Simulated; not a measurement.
# BeSe: a point defect seen from the nuclei (Br on a Se site), part 2 of 3

Aim: the field gradients at and around a point defect: Br on a Se site in BeSe, cell charge +1. The cell is a supercell built from a COD entry. Planned: a single point, then a relaxation, then a check of accuracy.

DFT, PBE, plane-wave PAW, default files, scalar-relativistic, as far as a step names no other. Earlier steps stand in the parts before.

**3. Ions relaxed**

Changes to input.yaml since step 2:

```diff
@@ -75 +75,8 @@
     contact_densities: true
+  write_density: true
+  write_potential: true
+  elf: true
+  volumetric_format: npy
+relax:
+  f_tol: 0.03
+  max_steps: 40
```

Command:

```sh
$ dft run input.yaml --threads 1 --pin off --max-ram 3072MiB --backend cpu --events-out ev --progress --plain --runs-dir out
```

The program printed:

```text
Warning: output.stress: scf.convergence.dr2_threshold = 1e-7 eV (the SCF's general default) is looser than the 5.4e-9 eV advised for a printed stress (1e-10 eV for each atom of the cell: 54). What an SCF threshold leaves in a stress goes as its square root, and in the free energy as the threshold itself, and one threshold admits the most on a small cell: of the crystals measured, under no hybrid functional and no lock of the moments, on runs that ended without the residual-converged pass, on stresses that held no estimate of that error, the worst erred by over 100 MPa in a component at 1e-7 eV an atom and by under 5 at 1e-10. Every solve of this run answers to scf.convergence.dr2_threshold, and the tensor of one is reported: a single SCF on the reported geometry and on this run's grids (its basis.xc_grid and basis.ecutrho_ratio typed), with scf.convergence.dr2_threshold at 5.4e-9 eV or tighter, prints it and tightens no other solve. Else set scf.convergence.dr2_threshold to 5.4e-9 eV or tighter. The threshold is an SCF's pass mark: one that does not reach it within its budget of iterations ends unconverged, or closes short of it on a stop that the run arms, and scf.convergence.dr2_threshold's page says what that costs each kind of run
Warning: RAYON_NUM_THREADS=1 ignored (pool sized by the plan → 1); use --threads N
Engine: dft, aarch64-unknown-linux-gnu
Pseudopotentials: kind: paw
Pseudopotential: Be, paw, valence charge 2, recommended cutoff 420 eV (normal), Be.paw
Pseudopotential: Br, paw, valence charge 7, recommended cutoff 420 eV (normal), Br.paw
Pseudopotential: Se, paw, valence charge 16, recommended cutoff 420 eV (normal), Se.paw
Functional definition: PBE
  parameter kappa = 0.804
  parameter beta = 0.06672455060314922
  exchange = pbe_x(kappa = kappa, mu = beta*pi^2/3)
  correlation = pbe_c(beta = beta)
Crystal: 54 atoms, lattice volume = 879.686 Å³
Basis set: ecut = 420 eV, 17153 PW (Γ), exchange–correlation on 144×144×144 points (8 copies of the dense FFT grid, shifted against one another)
Bands: 292, of which v1, the nominal top of the filled ones, is band 238 counted from 1 (237 counted from 0)
Symmetry: 24 space group operations
Space group: F-43m (ITA 216), of the structure as read, at distance tolerance 9.6e-5 Å
k-points: 3 of 8
Non-local potential: Be, projectors of the file, l = 0: 2, l = 1: 2, l = 2: 1
Non-local potential: Br, projectors of the file, l = 0: 2, l = 1: 2, l = 2: 2
Non-local potential: Se, projectors of the file, l = 0: 2, l = 1: 2, l = 2: 3, l = 3: 1
PAW form: soft (Blöchl's): semilocal exchange-correlation on the pseudo side does not see the compensation charge
PAW one-centre angular grid: Be, 110 points (default); XC on 64 Gauss nodes
PAW one-centre angular grid: Br, 110 points (default); XC on 64 Gauss nodes
PAW one-centre angular grid: Se, 590 points (default); XC on 64 Gauss nodes
Initial density: superposition of atomic densities (neutral atoms scaled as one to the charged cell's electrons: chi_scale 0, normalization atom), corrected by the library's trained network
Initial wavefunctions: pseudopotential atomic-orbital guess
Functional: x = pbe(κ = 0.804, μ = 0.2195149727645171), c = pbe(β = 0.06672455060314922)
SCF iter   1: F=—  HF=-147533.390081 eV  |F-HF|=—  |Δ(HF+E_count)|=         —  Δρ=5.63e-3  dr2=4.29e-1  ethr=1.77e-3  ⟨swp⟩=7.3  Hψ=3564  notcnv=0  defer=69
preconditioner: auto → Resta (q_TF=auto, 2.463 Å⁻¹)  ε∞=3.9  [insulator: Δε(μ)=2.556 eV  Ē_g=10.898 eV  σ=0.010 eV  W_gap=1.00  n_scr=228 (ndim 8)  ℏωp=18.4 eV  f_vac=0.007  D(μ)=0.00/eV (n_scr^D=0)  ε∞_Penn≈3.9]
SCF iter   2: F=—  HF=-147533.249711 eV  |F-HF|=—  |Δ(HF+E_count)|=   1.40e-1  Δρ=2.85e-3  dr2=6.80e-2  ethr=9.01e-5  ⟨swp⟩=3.0  Hψ=1437  notcnv=0  defer=146
SCF iter   3: F=—  HF=-147533.212376 eV  |F-HF|=—  |Δ(HF+E_count)|=   3.73e-2  Δρ=9.68e-4  dr2=6.38e-3  ethr=1.43e-5  ⟨swp⟩=3.7  Hψ=1413  notcnv=0  defer=146
SCF iter   4: F=—  HF=-147533.209476 eV  |F-HF|=—  |Δ(HF+E_count)|=   2.90e-3  Δρ=2.40e-4  dr2=3.84e-4  ethr=1.34e-6  ⟨swp⟩=2.0  Hψ=1503  notcnv=0  defer=146
SCF iter   5: F=—  HF=-147533.209437 eV  |F-HF|=—  |Δ(HF+E_count)|=   3.88e-5  Δρ=5.01e-5  dr2=3.00e-5  ethr=8.07e-8  ⟨swp⟩=2.0  Hψ=1145  notcnv=0  defer=146
SCF iter   6: F=-147533.209453 eV  HF=-147533.209451 eV  |F-HF|=1.24e-6  |Δ(HF+E_count)|=   1.43e-5  Δρ=1.29e-5  dr2=2.53e-6  ethr=4.73e-9  ⟨swp⟩=10.0  Hψ=7340  notcnv=0
SCF 1 converged in 6 iterations: F = -147533.209453 eV  dr2 = 2.53e-6
relax step   1: F+E_penalty+E_count = -147533.20945259 eV  Δ(F+E_penalty+E_count) = +0.000e0 eV  max|allowed force component| = 7.609e-1 eV/Å  Δτ_max = 0.0000 Å  (6 SCF iters, dr2 threshold 2.25e-5 eV, accepted)
[... 10 lines left out ...]
relax step   2: F+E_penalty+E_count = -147533.55701950 eV  Δ(F+E_penalty+E_count) = -3.476e-1 eV  max|allowed force component| = 2.447e-1 eV/Å  Δτ_max = 0.1006 Å  (5 SCF iters, dr2 threshold 3.62e-5 eV, accepted)
[... 7 lines left out ...]
relax step   3: F+E_penalty+E_count = -147533.60685691 eV  Δ(F+E_penalty+E_count) = -4.984e-2 eV  max|allowed force component| = 4.069e-2 eV/Å  Δτ_max = 0.0533 Å  (5 SCF iters, dr2 threshold 3.74e-6 eV, accepted)
[... 7 lines left out ...]
relax step   4: F+E_penalty+E_count = -147533.60883989 eV  Δ(F+E_penalty+E_count) = -1.983e-3 eV  max|allowed force component| = 5.622e-3 eV/Å  Δτ_max = 0.0049 Å  (5 SCF iters, accepted)
NSCF: frozen V_eff on 3 k-points
the band table was solved once a step of the walk had ended and its energy, with any forces and stress, was formed, with the checks that follow a solve (3629 applications of the Hamiltonian). They found nothing against the state; the energy, forces and stress were not computed again (output.eigenvalues in the input reference)
SCF converged after 5 iterations
Free energy (F): -147533.608840 eV
Harris-Foulkes:  -147533.608840 eV  (|F-HF|=4.51e-8)
Internal energy: -147533.608840 eV  (E = F + TS)
E sigma→0 (E₀):  -147533.608840 eV
Fermi energy:    8.749512 eV
--- Per-component energies (eV) ---
[... 15 lines left out ...]
--- Forces (eV/Å), atoms counted from 1 ---
  atom   1  Be     0.00031621     0.00031621     0.00031621
  atom   2  Be    -0.00031621    -0.00031621     0.00031621
  atom   3  Be     0.00000000    -0.00000000     0.00279636
  atom   4  Be    -0.00031621     0.00031621    -0.00031621
  atom   5  Be     0.00262080    -0.00212056    -0.00212056
  atom   6  Be     0.00212056    -0.00262080    -0.00212056
[... 48 lines left out ...]
  max |Σ_I F_I| component: 8.35e-16 eV/Å
--- Stress (GPa, compression-positive) ---
        6.064154      -0.000000      -0.000000
        0.000000       6.064154       0.000000
       -0.000000       0.000000       6.064154
  P = ⅓ Tr σ = 6.0642 GPa (60.642 kbar)
--- PAW observables at the nuclei: V_zz in 10²¹ V/m², potentials from the cell's mean, atoms counted from 1 ---
  atom   1  Be V_zz =    +0.679731   η = 0.0000   by run symmetry: allowed   C_q = +0.8691 MHz
            electrostatic potential = -241.907544 V   contact ρ = 238.660509 e/Å³
  atom   2  Be V_zz =    +0.679731   η = 0.0000   by run symmetry: allowed   C_q = +0.8691 MHz
            electrostatic potential = -241.907544 V   contact ρ = 238.660509 e/Å³
  atom   3  Be V_zz =    +0.052262   η = 0.9629   by run symmetry: allowed   C_q = +0.0668 MHz
            electrostatic potential = -242.407855 V   contact ρ = 238.566636 e/Å³
  atom   4  Be V_zz =    +0.679731   η = 0.0000   by run symmetry: allowed   C_q = +0.8691 MHz
            electrostatic potential = -241.907544 V   contact ρ = 238.660509 e/Å³
  atom   5  Be V_zz =    -0.050062   η = 0.7785   by run symmetry: allowed   C_q = -0.0640 MHz
            electrostatic potential = -242.447534 V   contact ρ = 238.570106 e/Å³
  atom   6  Be V_zz =    -0.050062   η = 0.7785   by run symmetry: allowed   C_q = -0.0640 MHz
            electrostatic potential = -242.447534 V   contact ρ = 238.570106 e/Å³
  atom   7  Be V_zz =    +0.052262   η = 0.9629   by run symmetry: allowed   C_q = +0.0668 MHz
            electrostatic potential = -242.407855 V   contact ρ = 238.566636 e/Å³
  atom   8  Be V_zz =    -0.050062   η = 0.7785   by run symmetry: allowed   C_q = -0.0640 MHz
            electrostatic potential = -242.447534 V   contact ρ = 238.570106 e/Å³
  atom   9  Be V_zz =    +0.052262   η = 0.9629   by run symmetry: allowed   C_q = +0.0668 MHz
            electrostatic potential = -242.407855 V   contact ρ = 238.566636 e/Å³
  atom  10  Be V_zz =    +0.679731   η = 0.0000   by run symmetry: allowed   C_q = +0.8691 MHz
            electrostatic potential = -241.907544 V   contact ρ = 238.660509 e/Å³
  atom  11  Be V_zz =    -0.050062   η = 0.7785   by run symmetry: allowed   C_q = -0.0640 MHz
            electrostatic potential = -242.447534 V   contact ρ = 238.570106 e/Å³
  atom  12  Be V_zz =    -0.050062   η = 0.7785   by run symmetry: allowed   C_q = -0.0640 MHz
            electrostatic potential = -242.447534 V   contact ρ = 238.570106 e/Å³
  atom  13  Be V_zz =    -0.050062   η = 0.7785   by run symmetry: allowed   C_q = -0.0640 MHz
            electrostatic potential = -242.447534 V   contact ρ = 238.570106 e/Å³
  atom  14  Be V_zz =    +0.000000   η = 0.0000   by run symmetry: forbidden   C_q = +0.0000 MHz
            electrostatic potential = -242.498689 V   contact ρ = 238.566460 e/Å³
  atom  15  Be V_zz =    -0.050062   η = 0.7785   by run symmetry: allowed   C_q = -0.0640 MHz
            electrostatic potential = -242.447534 V   contact ρ = 238.570106 e/Å³
  atom  16  Be V_zz =    -0.050062   η = 0.7785   by run symmetry: allowed   C_q = -0.0640 MHz
            electrostatic potential = -242.447534 V   contact ρ = 238.570106 e/Å³
  atom  17  Be V_zz =    -0.050062   η = 0.7785   by run symmetry: allowed   C_q = -0.0640 MHz
            electrostatic potential = -242.447534 V   contact ρ = 238.570106 e/Å³
  atom  18  Be V_zz =    +0.008302   η = 0.0000   by run symmetry: allowed   C_q = +0.0106 MHz
            electrostatic potential = -242.527745 V   contact ρ = 238.570624 e/Å³
  atom  19  Be V_zz =    +0.052262   η = 0.9629   by run symmetry: allowed   C_q = +0.0668 MHz
            electrostatic potential = -242.407855 V   contact ρ = 238.566636 e/Å³
  atom  20  Be V_zz =    -0.050062   η = 0.7785   by run symmetry: allowed   C_q = -0.0640 MHz
            electrostatic potential = -242.447534 V   contact ρ = 238.570106 e/Å³
  atom  21  Be V_zz =    +0.052262   η = 0.9629   by run symmetry: allowed   C_q = +0.0668 MHz
            electrostatic potential = -242.407855 V   contact ρ = 238.566636 e/Å³
  atom  22  Be V_zz =    -0.050062   η = 0.7785   by run symmetry: allowed   C_q = -0.0640 MHz
            electrostatic potential = -242.447534 V   contact ρ = 238.570106 e/Å³
  atom  23  Be V_zz =    -0.050062   η = 0.7785   by run symmetry: allowed   C_q = -0.0640 MHz
            electrostatic potential = -242.447534 V   contact ρ = 238.570106 e/Å³
  atom  24  Be V_zz =    +0.008302   η = 0.0000   by run symmetry: allowed   C_q = +0.0106 MHz
            electrostatic potential = -242.527745 V   contact ρ = 238.570624 e/Å³
  atom  25  Be V_zz =    +0.052262   η = 0.9629   by run symmetry: allowed   C_q = +0.0668 MHz
            electrostatic potential = -242.407855 V   contact ρ = 238.566636 e/Å³
  atom  26  Be V_zz =    +0.008302   η = 0.0000   by run symmetry: allowed   C_q = +0.0106 MHz
            electrostatic potential = -242.527745 V   contact ρ = 238.570624 e/Å³
  atom  27  Be V_zz =    +0.008302   η = 0.0000   by run symmetry: allowed   C_q = +0.0106 MHz
            electrostatic potential = -242.527745 V   contact ρ = 238.570624 e/Å³
  atom  28  Br V_zz =    +0.000000   η = 0.0000   by run symmetry: forbidden   C_q = +0.0000 MHz
            electrostatic potential = -4906.711107 V   contact ρ = 293240.624962 e/Å³
  atom  29  Se V_zz =    +1.607127   η = 0.5789   by run symmetry: allowed
            electrostatic potential = -4709.776688 V   contact ρ = 262864.694119 e/Å³
  atom  30  Se V_zz =    +1.607127   η = 0.5789   by run symmetry: allowed
            electrostatic potential = -4709.776688 V   contact ρ = 262864.694119 e/Å³
  atom  31  Se V_zz =    +1.607127   η = 0.5789   by run symmetry: allowed
            electrostatic potential = -4709.776688 V   contact ρ = 262864.694119 e/Å³
  atom  32  Se V_zz =    -0.320990   η = 0.0000   by run symmetry: allowed
            electrostatic potential = -4709.904322 V   contact ρ = 262864.671174 e/Å³
  atom  33  Se V_zz =    +1.607127   η = 0.5789   by run symmetry: allowed
            electrostatic potential = -4709.776688 V   contact ρ = 262864.694119 e/Å³
  atom  34  Se V_zz =    +1.607127   η = 0.5789   by run symmetry: allowed
            electrostatic potential = -4709.776688 V   contact ρ = 262864.694119 e/Å³
  atom  35  Se V_zz =    +1.607127   η = 0.5789   by run symmetry: allowed
            electrostatic potential = -4709.776688 V   contact ρ = 262864.694119 e/Å³
  atom  36  Se V_zz =    -0.320894   η = 0.0000   by run symmetry: allowed
            electrostatic potential = -4709.907581 V   contact ρ = 262864.631568 e/Å³
  atom  37  Se V_zz =    +1.607127   η = 0.5789   by run symmetry: allowed
            electrostatic potential = -4709.776688 V   contact ρ = 262864.694119 e/Å³
  atom  38  Se V_zz =    -0.320990   η = 0.0000   by run symmetry: allowed
            electrostatic potential = -4709.904322 V   contact ρ = 262864.671174 e/Å³
  atom  39  Se V_zz =    +1.607127   η = 0.5789   by run symmetry: allowed
            electrostatic potential = -4709.776688 V   contact ρ = 262864.694119 e/Å³
  atom  40  Se V_zz =    -0.320990   η = 0.0000   by run symmetry: allowed
            electrostatic potential = -4709.904322 V   contact ρ = 262864.671174 e/Å³
  atom  41  Se V_zz =    -0.320990   η = 0.0000   by run symmetry: allowed
            electrostatic potential = -4709.904322 V   contact ρ = 262864.671174 e/Å³
  atom  42  Se V_zz =    -0.227987   η = 0.9737   by run symmetry: allowed
            electrostatic potential = -4709.936040 V   contact ρ = 262864.520046 e/Å³
  atom  43  Se V_zz =    +1.607127   η = 0.5789   by run symmetry: allowed
            electrostatic potential = -4709.776688 V   contact ρ = 262864.694119 e/Å³
  atom  44  Se V_zz =    -0.227987   η = 0.9737   by run symmetry: allowed
            electrostatic potential = -4709.936040 V   contact ρ = 262864.520046 e/Å³
  atom  45  Se V_zz =    -0.227987   η = 0.9737   by run symmetry: allowed
            electrostatic potential = -4709.936040 V   contact ρ = 262864.520046 e/Å³
  atom  46  Se V_zz =    +1.607127   η = 0.5789   by run symmetry: allowed
            electrostatic potential = -4709.776688 V   contact ρ = 262864.694119 e/Å³
  atom  47  Se V_zz =    +1.607127   η = 0.5789   by run symmetry: allowed
            electrostatic potential = -4709.776688 V   contact ρ = 262864.694119 e/Å³
  atom  48  Se V_zz =    -0.320894   η = 0.0000   by run symmetry: allowed
            electrostatic potential = -4709.907581 V   contact ρ = 262864.631568 e/Å³
  atom  49  Se V_zz =    +1.607127   η = 0.5789   by run symmetry: allowed
            electrostatic potential = -4709.776688 V   contact ρ = 262864.694119 e/Å³
  atom  50  Se V_zz =    -0.227987   η = 0.9737   by run symmetry: allowed
            electrostatic potential = -4709.936040 V   contact ρ = 262864.520046 e/Å³
  atom  51  Se V_zz =    -0.227987   η = 0.9737   by run symmetry: allowed
            electrostatic potential = -4709.936040 V   contact ρ = 262864.520046 e/Å³
  atom  52  Se V_zz =    -0.320894   η = 0.0000   by run symmetry: allowed
            electrostatic potential = -4709.907581 V   contact ρ = 262864.631568 e/Å³
  atom  53  Se V_zz =    -0.227987   η = 0.9737   by run symmetry: allowed
            electrostatic potential = -4709.936040 V   contact ρ = 262864.520046 e/Å³
  atom  54  Se V_zz =    -0.320894   η = 0.0000   by run symmetry: allowed
            electrostatic potential = -4709.907581 V   contact ρ = 262864.631568 e/Å³
--- Band table (eV) ---
[... 3 lines left out ...]
--- Relaxed structure (4 steps of the walk, 4 accepted, 0 SCFs on fresh bases) ---
  F+E_penalty+E_count = -147533.60883989 eV   max|allowed force component| = 5.622e-3 eV/Å
  atoms:
[... 54 lines left out ...]
--- Löwdin populations: 54 sites ---
  site symbol       q [e]
[... 54 lines left out ...]
  spilling = 0.018605 (of n_electrons = 476.000000)
```

Run time: 4.8 min. Hardware: 1 thread of Arm Neoverse V1, shared host; peak memory 2 GiB.

Relaxation path:

```csv
step,energy change (eV),largest force component (eV/Å)
1,0.0000,0.761
2,-0.3476,0.245
3,-0.3974,0.041
4,-0.3994,0.006
```

Largest displacement: 0.157 Å (atom 4 and its like, Be); mean 0.021 Å.

At the end: gap on the mesh 2.54 eV, largest force 0.010 eV/Å, pressure 6.1 GPa.

Against step 2 (V_zz in 10²¹ V/m²):

```csv
site,atoms,"V_zz, PBE","V_zz, PBE relaxed","η, PBE","η, PBE relaxed"
Br,28,0.00,0.00,–,–
Be1,"1, 2, 4, …",0.52,0.68,0.00,0.00
Se29,"29, 30, 31, …",3.88,1.61,0.16,0.58
Be5,"5, 6, 8, …",-0.032,-0.050,0.80,0.78
Se42,"42, 44, 45, …",-0.37,-0.23,0.10,0.97
Be3,"3, 7, 9, …",-0.054,0.052,0.52,0.96
Se36,"36, 48, 52, …",-0.83,-0.32,0.00,0.00
Se32,"32, 38, 40, …",-0.79,-0.32,0.00,0.00
Be18,"18, 24, 26, …",0.004,0.008,0.00,0.00
Be14,14,0.00,0.00,–,–
```

Site by site (atoms counted from 1):

```csv
site,atoms,distance from the defect (Å),V_zz (10²¹ V/m²),η,C_Q (MHz)
Br,28,0.00,0.00,–,0 (⁸¹Br)
Be1,"1, 2, 4, 10",2.35,0.68,0.00,0.869 (⁹Be)
Se29,"29, 30, 31, 33, …",3.59,1.61,0.58,–
Be5,"5, 6, 8, 11, …",4.22,-0.050,0.78,-0.064 (⁹Be)
Se42,"42, 44, 45, 50, …",5.07,-0.23,0.97,–
Be3,"3, 7, 9, 19, …",5.53,0.052,0.96,0.067 (⁹Be)
Se32,"32, 36, 38, 40, …",6.21,-0.32,0.00,–
Be14,14,6.59,0.00,–,0 (⁹Be)
Be18,"18, 24, 26, 27",6.59,0.008,0.00,0.011 (⁹Be)
```

Direction of the V_zz axis (Cartesian unit vector):

```csv
site,atom,x,y,z
Be1,1,0.58,0.58,0.58
Be5,5,-0.22,0.69,0.69
Se29,29,0.54,0.54,0.64
Se32,32,0.58,-0.58,-0.58
```

The sizes of the gradients above 0.15 moved by 59 % in the median, 61 % at the site that moves most (small gradients counted from 0.15; Se36, -0.83 to -0.32).

Density in a lattice plane of the grid's cell (edges 10.76 and 10.76 Å, at 0.083 of the third edge), which holds Br and Se.

Values in e/Å³, 12 rows by 12 columns:
```
 0.25  0.12  0.09  0.11  0.25  0.15  0.10  0.13  0.25  0.14  0.10  0.14
 0.73  0.76  0.10  0.10  0.73  0.76  0.10  0.10  0.75  0.78  0.10  0.10
 0.76 34.78  0.79  0.14  0.78 34.79  0.77  0.14  0.77 34.83  0.78  0.14
 0.24  0.79  0.77  0.25  0.24  0.80  0.76  0.25  0.25  0.77  0.75  0.25
 0.25  0.14  0.10  0.13  0.25  0.14  0.10  0.13  0.25  0.14  0.10  0.13
 0.73  0.79  0.10  0.10  0.74  0.78  0.10  0.10  0.76  0.77  0.10  0.10
 0.76 34.78  0.80  0.14  0.77 34.84  0.78  0.14  0.80 34.79  0.76  0.15
 0.24  0.76  0.75  0.25  0.25  0.77  0.74  0.25  0.24  0.78  0.73  0.25
 0.19  0.12  0.10  0.13  0.25  0.14  0.10  0.13  0.25  0.14  0.10  0.11
 0.80  0.80  0.09  0.10  0.75  0.80  0.10  0.10  0.77  0.79  0.10  0.09
 0.79  0.21  0.80  0.12  0.76 34.78  0.79  0.14  0.79 34.78  0.76  0.12
 0.18  0.79  0.80  0.19  0.24  0.76  0.73  0.25  0.24  0.76  0.73  0.25
```
Columns run along the first of these edges and rows up along the second, over one cell in 12 and 12 even steps from the bottom left corner. Atoms in the plane (fractional): Br at (0.08, 0.08), Se at (0.08, 0.42), Se at (0.08, 0.75), Se at (0.42, 0.08), Se at (0.42, 0.42), Se at (0.42, 0.75), Se at (0.75, 0.08), Se at (0.75, 0.42), Se at (0.75, 0.75).

ELF in the same plane.

Values, 12 rows by 12 columns:
```
0.63 0.20 0.18 0.16 0.63 0.28 0.22 0.22 0.60 0.25 0.22 0.25
0.79 0.79 0.24 0.24 0.79 0.79 0.22 0.22 0.80 0.79 0.22 0.22
0.80 0.13 0.80 0.25 0.80 0.13 0.79 0.25 0.80 0.13 0.79 0.25
0.59 0.80 0.80 0.59 0.59 0.80 0.80 0.59 0.60 0.80 0.80 0.60
0.59 0.24 0.23 0.22 0.59 0.25 0.23 0.21 0.59 0.25 0.22 0.22
0.79 0.80 0.22 0.22 0.80 0.79 0.22 0.23 0.80 0.79 0.22 0.22
0.80 0.13 0.80 0.25 0.80 0.13 0.79 0.25 0.80 0.13 0.79 0.28
0.63 0.80 0.80 0.59 0.59 0.80 0.80 0.59 0.59 0.80 0.79 0.63
0.41 0.19 0.24 0.22 0.59 0.25 0.22 0.22 0.59 0.25 0.24 0.16
0.87 0.86 0.17 0.24 0.80 0.80 0.22 0.23 0.80 0.80 0.24 0.18
0.86 0.01 0.86 0.19 0.80 0.13 0.80 0.24 0.80 0.13 0.79 0.20
0.40 0.86 0.87 0.41 0.63 0.80 0.79 0.59 0.59 0.80 0.79 0.63
```
Columns run along the first of these edges and rows up along the second, over one cell in 12 and 12 even steps from the bottom left corner. Atoms in the plane (fractional): Br at (0.08, 0.08), Se at (0.08, 0.42), Se at (0.08, 0.75), Se at (0.42, 0.08), Se at (0.42, 0.42), Se at (0.42, 0.75), Se at (0.75, 0.08), Se at (0.75, 0.42), Se at (0.75, 0.75).

Both are smooth fields of the valence electrons: close to the nuclei they are not physical.

The highest ELF values outside the cores: 0.92 on the Br–Be line, 0.9 Å from Br; 0.91 on the Be–Se line, 0.9 Å from Be.

[end of part 2 of 3]
